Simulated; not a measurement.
# ZrSi (triplet): PBE, BLYP, r2SCAN, B97M-V, PBE0 over vertical spin and charge gaps, def2-QZVPP

Aim: run ZrSi (triplet) with these functionals over vertical spin and charge gaps, and hold them against the top wave-function level at the same points.

The runs use an electronic-structure code, Gaussian basis; def2-QZVPP, all electrons in the functionals.

To be run: PBE, BLYP, r2SCAN, B97M-V, PBE0, at charge 0, triplet; charge 0, singlet; charge 0, quintet; charge 1, doublet; charge 1, quartet.

2 further runs of the same task are left out: 2 set aside as unsound or not needed.

### 1 The system

The geometry is a PBE0/def2-TZVP stationary point (not a proven minimum). No spin-orbit coupling is included. Elements past krypton take def2 core potentials.

2 atoms, charge 0, spin multiplicity 3.

Atoms are counted from 1 here; the program's logs count them from 0.

Bond lengths: Zr1–Si2 2.390 Å.

No dispersion term is added; B97M-V holds VV10 nonlocal correlation.

The geometry shown and the zero of energy belong to the point charge 0, triplet. The yardstick, UCCSD(T), and other wave-function levels (R restricted, U unrestricted, valence and pair active spaces) come from earlier runs.

### 2 PBE, charge 0, triplet

Input file in.yaml:

```yaml
crystal:
  periodic: [false, false, false]
  atoms:
    - {symbol: Zr, position_ang: [0.000000, 0.000000, 0.000000]}
    - {symbol: Si, position_ang: [0.000000, 0.000000, 2.390400]}
basis:
  gaussian: {orbitals: "def2-QZVPP.json"}
magnetization: {spin_polarized: true, initial_magnetization: 2}
hamiltonian: {xc: {name: PBE}}
output: {orbitals: {seedname: orbitals}}
```

The run is started by

```console
$ dft run in.yaml --threads 2 --pin off --events-out ev --progress --plain --max-ram 15360MiB --backend cuda --devices 0, --max-vram 18GiB
```

What it wrote:

```text
Functional definition: PBE
  name "PBE"
  cite "Perdew, Burke & Ernzerhof, Phys. Rev. Lett. 77, 3865 (1996) doi:10.1103/PhysRevLett.77.3865"
  parent pbe
  parameter kappa = 0.804
  parameter beta = 0.06672455060314922
  exchange = pbe_x(kappa = kappa, mu = beta*pi^2/3)
  correlation = pbe_c(beta = beta)
723 factors; their error is unknown
mean field evaluation 1: about -9145.3993 eV, gradient 2.5e1 eV
mean field evaluation 2: about -9113.2559 eV, gradient 5.8e1 eV
mean field evaluation 4: about -9149.4622 eV, gradient 8.2e0 eV
mean field evaluation 8: about -9149.9558 eV, gradient 6.4e-1 eV
mean field evaluation 16: about -9149.9568 eV, gradient 2.1e-3 eV
mean field evaluation 32: about -9148.7877 eV, gradient 9.1e0 eV
mean field evaluation 64: about -9149.5120 eV, gradient 4.3e0 eV
mean field evaluation 96: about -9149.3294 eV, gradient 6.1e0 eV
mean field evaluation 128: about -9149.9376 eV, gradient 7.3e-1 eV
mean field evaluation 160: about -9149.7325 eV, gradient 3.2e-1 eV
mean field -9149.95681295 eV, -336.2547108124 hartree, gradient 8.1e-6 eV, S^2 2.108623; 9 other end points of the search recorded, 0 dependent functions left out
reference -9149.95684827 eV, -336.2547121103 hartree; 14, 12 occupied and 137, 139 virtual orbitals, 723 factors
Total energy: -9149.95684827 eV, -336.2547121103 hartree
```

Run time: 6 s. Hardware: 1 × H100 (card shared with other runs) with 2 threads of AMD EPYC 7R13, shared host; peak host memory 0.84 GiB.

From the report: ⟨S²⟩ of the determinant 2.109 (pure triplet: 2.00).

### 3 PBE, charge 0, singlet

in.yaml, as its differences from that of step 2:

```diff
@@ -7,3 +7,3 @@
   gaussian: {orbitals: "def2-QZVPP.json"}
-magnetization: {spin_polarized: true, initial_magnetization: 2}
+magnetization: {spin_polarized: true, initial_magnetization: 0}
 hamiltonian: {xc: {name: PBE}}
```

The command is unchanged.

What it wrote, cut to the lines that bear on the results:

```text
Functional definition: PBE
  name "PBE"
  cite "Perdew, Burke & Ernzerhof, Phys. Rev. Lett. 77, 3865 (1996) doi:10.1103/PhysRevLett.77.3865"
  parent pbe
[...]
723 factors; their error is unknown
[...]
mean field -9149.98109951 eV, -336.2556033270 hartree, gradient 8.7e-6 eV, S^2 0.687169; 28 other end points of the search recorded, 0 dependent functions left out
reference -9149.98113509 eV, -336.2556046347 hartree; 13, 13 occupied and 138, 138 virtual orbitals, 723 factors
Total energy: -9149.98113509 eV, -336.2556046347 hartree
```

It took 21 s on 1 × H100 (card shared with other runs) with 2 threads of AMD EPYC 7R13, shared host; peak host memory 0.85 GiB.

From the report: ⟨S²⟩ of the determinant 0.687 (pure singlet: 0.00). The determinant is far from a pure spin state, so its energy mixes those of several spin states (harmless only where they are near-degenerate, as at dissociation).

From charge 0, triplet: -0.024 eV.

### 4 PBE, charge 0, quintet

in.yaml, as its differences from that of step 3:

```diff
@@ -7,3 +7,3 @@
   gaussian: {orbitals: "def2-QZVPP.json"}
-magnetization: {spin_polarized: true, initial_magnetization: 0}
+magnetization: {spin_polarized: true, initial_magnetization: 4}
 hamiltonian: {xc: {name: PBE}}
```

Launched as before.

What it wrote, cut to the lines that bear on the results:

```text
Functional definition: PBE
  name "PBE"
  cite "Perdew, Burke & Ernzerhof, Phys. Rev. Lett. 77, 3865 (1996) doi:10.1103/PhysRevLett.77.3865"
  parent pbe
[...]
723 factors; their error is unknown
[...]
mean field -9149.82792255 eV, -336.2499741777 hartree, gradient 6.6e-6 eV, S^2 6.008838; 9 other end points of the search recorded, 0 dependent functions left out
reference -9149.82795942 eV, -336.2499755326 hartree; 15, 11 occupied and 136, 140 virtual orbitals, 723 factors
Total energy: -9149.82795942 eV, -336.2499755326 hartree
```

It took 5.5 s on 1 × H100 (card shared with other runs) with 2 threads of AMD EPYC 7R13, shared host; peak host memory 0.84 GiB.

From the report: ⟨S²⟩ of the determinant 6.009 (pure quintet: 6.00).

From charge 0, triplet: +0.129 eV.

### 5 PBE, charge 1, doublet

in.yaml, as its differences from that of step 4:

```diff
@@ -7,3 +7,4 @@
   gaussian: {orbitals: "def2-QZVPP.json"}
-magnetization: {spin_polarized: true, initial_magnetization: 4}
+total_charge: 1
+magnetization: {spin_polarized: true, initial_magnetization: 1}
 hamiltonian: {xc: {name: PBE}}
```

Launched as before.

What it wrote, cut to the lines that bear on the results:

```text
Functional definition: PBE
  name "PBE"
  cite "Perdew, Burke & Ernzerhof, Phys. Rev. Lett. 77, 3865 (1996) doi:10.1103/PhysRevLett.77.3865"
  parent pbe
[...]
723 factors; their error is unknown
[...]
mean field -9143.31504486 eV, -336.0106303369 hartree, gradient 5.9e-6 eV, S^2 1.304956; 29 other end points of the search recorded, 0 dependent functions left out
reference -9143.31508437 eV, -336.0106317891 hartree; 13, 12 occupied and 138, 139 virtual orbitals, 723 factors
Total energy: -9143.31508437 eV, -336.0106317891 hartree
```

Wall time 11 s (1 × H100 (card shared with other runs) with 2 threads of AMD EPYC 7R13, shared host); peak host memory 0.85 GiB.

From the report: ⟨S²⟩ of the determinant 1.305 (pure doublet: 0.75). The determinant is far from a pure spin state, so its energy mixes those of several spin states (harmless only where they are near-degenerate, as at dissociation).

From charge 0, triplet: +6.642 eV.

### 6 PBE, charge 1, quartet

in.yaml, as its differences from that of step 5:

```diff
@@ -8,3 +8,3 @@
 total_charge: 1
-magnetization: {spin_polarized: true, initial_magnetization: 1}
+magnetization: {spin_polarized: true, initial_magnetization: 3}
 hamiltonian: {xc: {name: PBE}}
```

The command is unchanged.

What it wrote, cut to the lines that bear on the results:

```text
Functional definition: PBE
  name "PBE"
  cite "Perdew, Burke & Ernzerhof, Phys. Rev. Lett. 77, 3865 (1996) doi:10.1103/PhysRevLett.77.3865"
  parent pbe
[...]
723 factors; their error is unknown
[...]
mean field -9143.28924386 eV, -336.0096821676 hartree, gradient 1.5e-6 eV, S^2 3.760577; 9 other end points of the search recorded, 0 dependent functions left out
reference -9143.28928640 eV, -336.0096837313 hartree; 14, 11 occupied and 137, 140 virtual orbitals, 723 factors
Total energy: -9143.28928640 eV, -336.0096837313 hartree
```

Run time: 6.5 s. Hardware: 1 × H100 (card shared with other runs) with 2 threads of AMD EPYC 7R13, shared host; peak host memory 0.84 GiB.

From the report: ⟨S²⟩ of the determinant 3.761 (pure quartet: 3.75).

From charge 0, triplet: +6.668 eV.

### 7 BLYP, charge 0, triplet

Input file in.yaml:

```yaml
crystal:
  periodic: [false, false, false]
  atoms:
    - {symbol: Zr, position_ang: [0.000000, 0.000000, 0.000000]}
    - {symbol: Si, position_ang: [0.000000, 0.000000, 2.390400]}
basis:
  gaussian: {orbitals: "def2-QZVPP.json"}
magnetization: {spin_polarized: true, initial_magnetization: 2}
hamiltonian: {xc: {name: BLYP}}
```

Launched as before.

What it wrote, cut to the lines that bear on the results:

```text
Functional definition: BLYP
  name "BLYP"
  cite "Becke, Phys. Rev. A 38, 3098 (1988) doi:10.1103/PhysRevA.38.3098"
  cite "Lee, Yang & Parr, Phys. Rev. B 37, 785 (1988) doi:10.1103/PhysRevB.37.785"
[...]
723 factors; their error is unknown
[...]
mean field -9153.01362135 eV, -336.3670464490 hartree, gradient 8.9e-6 eV, S^2 2.092336; 9 other end points of the search recorded, 0 dependent functions left out
reference -9153.01385688 eV, -336.3670551046 hartree; 14, 12 occupied and 137, 139 virtual orbitals, 723 factors
Total energy: -9153.01385688 eV, -336.3670551046 hartree
```

Wall time 6.5 s (1 × H100 (card shared with other runs) with 2 threads of AMD EPYC 7R13, shared host); peak host memory 0.84 GiB.

From the report: ⟨S²⟩ of the determinant 2.092 (pure triplet: 2.00).

### 8 BLYP, charge 0, singlet

in.yaml, as its differences from that of step 7:

```diff
@@ -7,3 +7,3 @@
   gaussian: {orbitals: "def2-QZVPP.json"}
-magnetization: {spin_polarized: true, initial_magnetization: 2}
+magnetization: {spin_polarized: true, initial_magnetization: 0}
 hamiltonian: {xc: {name: BLYP}}
```

Same command.

What it wrote, cut to the lines that bear on the results:

```text
Functional definition: BLYP
  name "BLYP"
  cite "Becke, Phys. Rev. A 38, 3098 (1988) doi:10.1103/PhysRevA.38.3098"
  cite "Lee, Yang & Parr, Phys. Rev. B 37, 785 (1988) doi:10.1103/PhysRevB.37.785"
[...]
723 factors; their error is unknown
[...]
mean field -9153.07040717 eV, -336.3691332895 hartree, gradient 2.4e-6 eV, S^2 0.653806; 27 other end points of the search recorded, 0 dependent functions left out
reference -9153.07064348 eV, -336.3691419737 hartree; 13, 13 occupied and 138, 138 virtual orbitals, 723 factors
Total energy: -9153.07064348 eV, -336.3691419737 hartree
```

It took 14 s on 1 × H100 (card shared with other runs) with 2 threads of AMD EPYC 7R13, shared host; peak host memory 0.84 GiB.

From the report: ⟨S²⟩ of the determinant 0.654 (pure singlet: 0.00). The determinant is far from a pure spin state, so its energy mixes those of several spin states (harmless only where they are near-degenerate, as at dissociation).

From charge 0, triplet: -0.057 eV.

### 9 BLYP, charge 0, quintet

in.yaml, as its differences from that of step 8:

```diff
@@ -7,3 +7,3 @@
   gaussian: {orbitals: "def2-QZVPP.json"}
-magnetization: {spin_polarized: true, initial_magnetization: 0}
+magnetization: {spin_polarized: true, initial_magnetization: 4}
 hamiltonian: {xc: {name: BLYP}}
```

Launched as before.

What it wrote, cut to the lines that bear on the results:

```text
Functional definition: BLYP
  name "BLYP"
  cite "Becke, Phys. Rev. A 38, 3098 (1988) doi:10.1103/PhysRevA.38.3098"
  cite "Lee, Yang & Parr, Phys. Rev. B 37, 785 (1988) doi:10.1103/PhysRevB.37.785"
[...]
723 factors; their error is unknown
[...]
mean field -9152.76231701 eV, -336.3578111849 hartree, gradient 2.2e-6 eV, S^2 6.007471; 10 other end points of the search recorded, 0 dependent functions left out
reference -9152.76255541 eV, -336.3578199459 hartree; 15, 11 occupied and 136, 140 virtual orbitals, 723 factors
Total energy: -9152.76255541 eV, -336.3578199459 hartree
```

It took 17 s on 1 × H100 (card shared with other runs) with 2 threads of AMD EPYC 7R13, shared host; peak host memory 0.83 GiB.

From the report: ⟨S²⟩ of the determinant 6.007 (pure quintet: 6.00).

From charge 0, triplet: +0.251 eV.

### 10 BLYP, charge 1, doublet

in.yaml, as its differences from that of step 9:

```diff
@@ -7,3 +7,4 @@
   gaussian: {orbitals: "def2-QZVPP.json"}
-magnetization: {spin_polarized: true, initial_magnetization: 4}
+total_charge: 1
+magnetization: {spin_polarized: true, initial_magnetization: 1}
 hamiltonian: {xc: {name: BLYP}}
```

Same command.

What it wrote, cut to the lines that bear on the results:

```text
Functional definition: BLYP
  name "BLYP"
  cite "Becke, Phys. Rev. A 38, 3098 (1988) doi:10.1103/PhysRevA.38.3098"
  cite "Lee, Yang & Parr, Phys. Rev. B 37, 785 (1988) doi:10.1103/PhysRevB.37.785"
[...]
723 factors; their error is unknown
[...]
mean field -9146.45034542 eV, -336.1258505076 hartree, gradient 1.2e-5 eV, S^2 1.334688; 34 other end points of the search recorded, 0 dependent functions left out
reference -9146.45060158 eV, -336.1258599211 hartree; 13, 12 occupied and 138, 139 virtual orbitals, 723 factors
Total energy: -9146.45060158 eV, -336.1258599211 hartree
```

Run time: 16 s. Hardware: 1 × H100 (card shared with other runs) with 2 threads of AMD EPYC 7R13, shared host; peak host memory 0.85 GiB.

From the report: ⟨S²⟩ of the determinant 1.335 (pure doublet: 0.75). The determinant is far from a pure spin state, so its energy mixes those of several spin states (harmless only where they are near-degenerate, as at dissociation).

From charge 0, triplet: +6.563 eV.

### 11 BLYP, charge 1, quartet

in.yaml, as its differences from that of step 10:

```diff
@@ -8,3 +8,3 @@
 total_charge: 1
-magnetization: {spin_polarized: true, initial_magnetization: 1}
+magnetization: {spin_polarized: true, initial_magnetization: 3}
 hamiltonian: {xc: {name: BLYP}}
```

Same command.

What it wrote, cut to the lines that bear on the results:

```text
Functional definition: BLYP
  name "BLYP"
  cite "Becke, Phys. Rev. A 38, 3098 (1988) doi:10.1103/PhysRevA.38.3098"
  cite "Lee, Yang & Parr, Phys. Rev. B 37, 785 (1988) doi:10.1103/PhysRevB.37.785"
[...]
723 factors; their error is unknown
[...]
mean field -9146.35742591 eV, -336.1224357784 hartree, gradient 2.4e-6 eV, S^2 3.756715; 9 other end points of the search recorded, 0 dependent functions left out
reference -9146.35768406 eV, -336.1224452653 hartree; 14, 11 occupied and 137, 140 virtual orbitals, 723 factors
Total energy: -9146.35768406 eV, -336.1224452653 hartree
```

Run time: 6.5 s. Hardware: 1 × H100 (card shared with other runs) with 2 threads of AMD EPYC 7R13, shared host; peak host memory 0.84 GiB.

From the report: ⟨S²⟩ of the determinant 3.757 (pure quartet: 3.75).

From charge 0, triplet: +6.656 eV.

### 12 r2SCAN, charge 0, triplet

Input file in.yaml:

```yaml
crystal:
  periodic: [false, false, false]
  atoms:
    - {symbol: Zr, position_ang: [0.000000, 0.000000, 0.000000]}
    - {symbol: Si, position_ang: [0.000000, 0.000000, 2.390400]}
basis:
  gaussian: {orbitals: "def2-QZVPP.json"}
magnetization: {spin_polarized: true, initial_magnetization: 2}
hamiltonian: {xc: {name: r2SCAN}}
```

The command is unchanged.

What it wrote, cut to the lines that bear on the results:

```text
Functional definition: r2SCAN
  name "r2SCAN"
  cite "Furness, Kaplan, Ning, Perdew & Sun, J. Phys. Chem. Lett. 11, 8208 (2020) doi:10.1021/acs.jpclett.0c02405"
  cite "Furness, Kaplan, Ning, Perdew & Sun, J. Phys. Chem. Lett. 11, 9248 (2020) doi:10.1021/acs.jpclett.0c03077"
  parent r2scan
[...]
723 factors; their error is unknown
[...]
mean field -9153.17550540 eV, -336.3729955783 hartree, gradient 7.6e-6 eV, S^2 2.378061; 15 other end points of the search recorded, 0 dependent functions left out
reference -9153.17553116 eV, -336.3729965250 hartree; 14, 12 occupied and 137, 139 virtual orbitals, 723 factors
Total energy: -9153.17553116 eV, -336.3729965250 hartree
```

Run time: 14 s. Hardware: 1 × H100 (card shared with other runs) with 2 threads of AMD EPYC 7R13, shared host; peak host memory 0.87 GiB.

From the report: ⟨S²⟩ of the determinant 2.378 (pure triplet: 2.00).

### 13 r2SCAN, charge 0, singlet

in.yaml, as its differences from that of step 12:

```diff
@@ -7,3 +7,3 @@
   gaussian: {orbitals: "def2-QZVPP.json"}
-magnetization: {spin_polarized: true, initial_magnetization: 2}
+magnetization: {spin_polarized: true, initial_magnetization: 0}
 hamiltonian: {xc: {name: r2SCAN}}
```

The command is unchanged.

What it wrote, cut to the lines that bear on the results:

```text
Functional definition: r2SCAN
  name "r2SCAN"
  cite "Furness, Kaplan, Ning, Perdew & Sun, J. Phys. Chem. Lett. 11, 8208 (2020) doi:10.1021/acs.jpclett.0c02405"
  cite "Furness, Kaplan, Ning, Perdew & Sun, J. Phys. Chem. Lett. 11, 9248 (2020) doi:10.1021/acs.jpclett.0c03077"
  parent r2scan
[...]
723 factors; their error is unknown
[...]
mean field -9153.18518981 eV, -336.3733514737 hartree, gradient 1.8e-6 eV, S^2 1.174702; 34 other end points of the search recorded, 0 dependent functions left out
reference -9153.18521566 eV, -336.3733524237 hartree; 13, 13 occupied and 138, 138 virtual orbitals, 723 factors
Total energy: -9153.18521566 eV, -336.3733524237 hartree
```

It took 29 s on 1 × H100 (card shared with other runs) with 2 threads of AMD EPYC 7R13, shared host; peak host memory 0.88 GiB.

From the report: ⟨S²⟩ of the determinant 1.175 (pure singlet: 0.00). The determinant is far from a pure spin state, so its energy mixes those of several spin states (harmless only where they are near-degenerate, as at dissociation).

From charge 0, triplet: -0.010 eV.

### 14 r2SCAN, charge 0, quintet

in.yaml, as its differences from that of step 13:

```diff
@@ -7,3 +7,3 @@
   gaussian: {orbitals: "def2-QZVPP.json"}
-magnetization: {spin_polarized: true, initial_magnetization: 0}
+magnetization: {spin_polarized: true, initial_magnetization: 4}
 hamiltonian: {xc: {name: r2SCAN}}
```

Same command.

What it wrote, cut to the lines that bear on the results:

```text
Functional definition: r2SCAN
  name "r2SCAN"
  cite "Furness, Kaplan, Ning, Perdew & Sun, J. Phys. Chem. Lett. 11, 8208 (2020) doi:10.1021/acs.jpclett.0c02405"
  cite "Furness, Kaplan, Ning, Perdew & Sun, J. Phys. Chem. Lett. 11, 9248 (2020) doi:10.1021/acs.jpclett.0c03077"
  parent r2scan
[...]
723 factors; their error is unknown
[...]
mean field -9153.24197601 eV, -336.3754383282 hartree, gradient 2.3e-6 eV, S^2 6.024610; 11 other end points of the search recorded, 0 dependent functions left out
reference -9153.24200265 eV, -336.3754393071 hartree; 15, 11 occupied and 136, 140 virtual orbitals, 723 factors
Total energy: -9153.24200265 eV, -336.3754393071 hartree
```

Wall time 28 s (1 × H100 (card shared with other runs) with 2 threads of AMD EPYC 7R13, shared host); peak host memory 0.87 GiB.

From the report: ⟨S²⟩ of the determinant 6.025 (pure quintet: 6.00).

From charge 0, triplet: -0.066 eV.

### 15 r2SCAN, charge 1, doublet

in.yaml, as its differences from that of step 14:

```diff
@@ -7,3 +7,4 @@
   gaussian: {orbitals: "def2-QZVPP.json"}
-magnetization: {spin_polarized: true, initial_magnetization: 4}
+total_charge: 1
+magnetization: {spin_polarized: true, initial_magnetization: 1}
 hamiltonian: {xc: {name: r2SCAN}}
```

Same command.

What it wrote, cut to the lines that bear on the results:

```text
Functional definition: r2SCAN
  name "r2SCAN"
  cite "Furness, Kaplan, Ning, Perdew & Sun, J. Phys. Chem. Lett. 11, 8208 (2020) doi:10.1021/acs.jpclett.0c02405"
  cite "Furness, Kaplan, Ning, Perdew & Sun, J. Phys. Chem. Lett. 11, 9248 (2020) doi:10.1021/acs.jpclett.0c03077"
  parent r2scan
[...]
723 factors; their error is unknown
[...]
mean field -9146.66303394 eV, -336.1336666663 hartree, gradient 4.4e-6 eV, S^2 1.606266; 32 other end points of the search recorded, 0 dependent functions left out
reference -9146.66305396 eV, -336.1336674022 hartree; 13, 12 occupied and 138, 139 virtual orbitals, 723 factors
Total energy: -9146.66305396 eV, -336.1336674022 hartree
```

Run time: 21 s. Hardware: 1 × H100 (card shared with other runs) with 2 threads of AMD EPYC 7R13, shared host; peak host memory 0.89 GiB.

From the report: ⟨S²⟩ of the determinant 1.606 (pure doublet: 0.75). The determinant is far from a pure spin state, so its energy mixes those of several spin states (harmless only where they are near-degenerate, as at dissociation).

From charge 0, triplet: +6.512 eV.

### 16 r2SCAN, charge 1, quartet

in.yaml, as its differences from that of step 15:

```diff
@@ -8,3 +8,3 @@
 total_charge: 1
-magnetization: {spin_polarized: true, initial_magnetization: 1}
+magnetization: {spin_polarized: true, initial_magnetization: 3}
 hamiltonian: {xc: {name: r2SCAN}}
```

The command is unchanged.

What it wrote, cut to the lines that bear on the results:

```text
Functional definition: r2SCAN
  name "r2SCAN"
  cite "Furness, Kaplan, Ning, Perdew & Sun, J. Phys. Chem. Lett. 11, 8208 (2020) doi:10.1021/acs.jpclett.0c02405"
  cite "Furness, Kaplan, Ning, Perdew & Sun, J. Phys. Chem. Lett. 11, 9248 (2020) doi:10.1021/acs.jpclett.0c03077"
  parent r2scan
[...]
723 factors; their error is unknown
[...]
mean field -9146.71114727 eV, -336.1354347988 hartree, gradient 6.3e-6 eV, S^2 3.900573; 16 other end points of the search recorded, 0 dependent functions left out
reference -9146.71116724 eV, -336.1354355327 hartree; 14, 11 occupied and 137, 140 virtual orbitals, 723 factors
Total energy: -9146.71116724 eV, -336.1354355327 hartree
```

Wall time 11 s (1 × H100 (card shared with other runs) with 2 threads of AMD EPYC 7R13, shared host); peak host memory 0.87 GiB.

From the report: ⟨S²⟩ of the determinant 3.901 (pure quartet: 3.75).

From charge 0, triplet: +6.464 eV.

[end of part 1 of 2]
